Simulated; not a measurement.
# MgZn3 (Pm-3m): comparison of functionals at one structure, by script

How far apart do the functionals lie for MgZn3 (Pm-3m) at one structure? A script is to give a comparison of functionals at one structure; the system is MgZn3 (Pm-3m).

Program: an electronic-structure code through its Python package. The levels of theory stand in the script. These are calculated values, not measurements.

### 1 Starting point

It takes space group Pm-3m (No. 221, cubic). Conventional cell: a = 3.966 Å, b = 3.966 Å, c = 3.966 Å, α = 90.00°, β = 90.00°, γ = 90.00°. Around Mg (site symmetry m-3m) lie 12 Zn at 2.80 Å. Zn (site symmetry 4/mmm) has 4 Mg at 2.80 Å and 8 Zn at 2.80 Å as nearest neighbours.

The script reads mgzn3.cif:

```cif
data_MgZn3
_cell_length_a 3.966286
_cell_length_b 3.966286
_cell_length_c 3.966286
_cell_angle_alpha 90.00000
_cell_angle_beta 90.00000
_cell_angle_gamma 90.00000
_symmetry_space_group_name_H-M 'P 1'
_symmetry_Int_Tables_number 1
loop_
_symmetry_equiv_pos_as_xyz
'x, y, z'
loop_
_atom_site_label
_atom_site_type_symbol
_atom_site_fract_x
_atom_site_fract_y
_atom_site_fract_z
Mg1 Mg    0.000000    0.000000    0.000000
Zn2 Zn    0.500000    0.500000    0.000000
Zn3 Zn    0.500000    0.000000    0.500000
Zn4 Zn    0.000000    0.500000    0.500000
```

### 2 The code

run_xc.py reads:

```python
"""Functional comparison for MgZn3 (totals differ with the potentials too)."""

import dft as az
from ase.io import read

config = {
    "occupations": "Marzari-Vanderbilt",
}


def main() -> None:
    atoms = read("mgzn3.cif")
    xtal = az.Crystal.from_ase(atoms)

    base = xtal.calculation().pseudopotentials("paw").occupations(config["occupations"]).kpoints(7).stress()

    rows = []
    for value in ["blyp", "pbesol", "lda"]:
        report = base.functional(value).run().report
        rows.append((value, report["free_energy_ev"] / len(report["lattice"]["sites"]), report["n_iterations"], sum(report["stress_gpa"][i][i] for i in range(3)) / 3, report["n_kpoints"]))

    print("  functional   F/atom (eV)    iterations       P (GPa)      k-points")
    for row in rows:
        print(f"{str(row[0]):>12s}  {row[1]:12.5f}  {row[2]:12d}  {row[3]:12.3f}  {row[4]:12d}")


if __name__ == "__main__":
    main()
```

### 3 What the engine is handed

The package turns the script's settings into the engine's input (first run):

```yaml
crystal:
  lattice:
    - [3.966286, 0.0, 0.0]
    - [0.0, 3.966286, 0.0]
    - [0.0, 0.0, 3.966286]
  atoms:
    - { symbol: Mg, position: [0.0, 0.0, 0.0] }
    - { symbol: Zn, position: [0.5, 0.5, 0.0] }
    - { symbol: Zn, position: [0.5, 0.0, 0.5] }
    - { symbol: Zn, position: [0.0, 0.5, 0.5] }
kpoints:
  mp_grid:
    grid: [7, 7, 7]
hamiltonian:
  xc: blyp
  pseudopotentials:
    kind: paw
scf:
  occupations:
    method: cold
output:
  stress: true
```

### 4 Launch

Launch:

```sh
python run_xc.py
```

What it wrote:

```text
DeckWarning: basis.ecutwfc = 420 eV, auto-derived from the records' recommended cutoffs: set by Mg (normal level)
  functional   F/atom (eV)    iterations       P (GPa)      k-points
        blyp   -2978.06176             8         7.318            20
      pbesol   -2938.72953             7        -0.458            20
         lda   -2910.12664             7        -3.692            20
```

(Warnings from the package without file and line.)

Run time: 6.1 s. Hardware: 1 thread of Arm Neoverse V2, shared host; peak memory 0.44 GiB.

### 5 What changed from run to run

The engine's inputs for the other runs:

Run 2, against run 1:

```diff
@@ -15 +15 @@
-  xc: blyp
+  xc: pbesol
```

Run 3, against run 1:

```diff
@@ -15 +15 @@
-  xc: blyp
+  xc: lda
```

### 6 The runs side by side

The 3 runs, in the order started:

```tsv
run	functional	energy (eV/atom)	pressure (GPa)	SCF cycles	CPU time (s)
1	blyp	-2978.0618	7.32	8	1.8
2	pbesol	-2938.7295	-0.46	7	1.6
3	lda	-2910.1266	-3.69	7	1.7
```

Energies are free energies F = E - TS of the smeared occupations. Totals hang on functional and potentials, so only runs at one level compare.

### 7 Outcome

```
             quantity                         value
        runs compared                             3
pressure at this cell  -3.7 (lda) to 7.3 GPa (blyp)
```

In words: From lowest to highest: LDA (-3.7 GPa), PBEsol (-0.5 GPa) and BLYP (7.3 GPa). At a fixed cell a lower pressure usually means a smaller equilibrium volume, so LDA prefers the smallest cell and BLYP the largest. Notes:
- The mesh is modest for a metal, so energies can be off by several to tens of meV an atom and pressures by half a GPa or more; differences at equal mesh fare better.
- This cell is a computed structure, which may not be the phase found in nature.
- Total energies of different functionals can't be compared; pressures, moments and gaps at this one structure can.
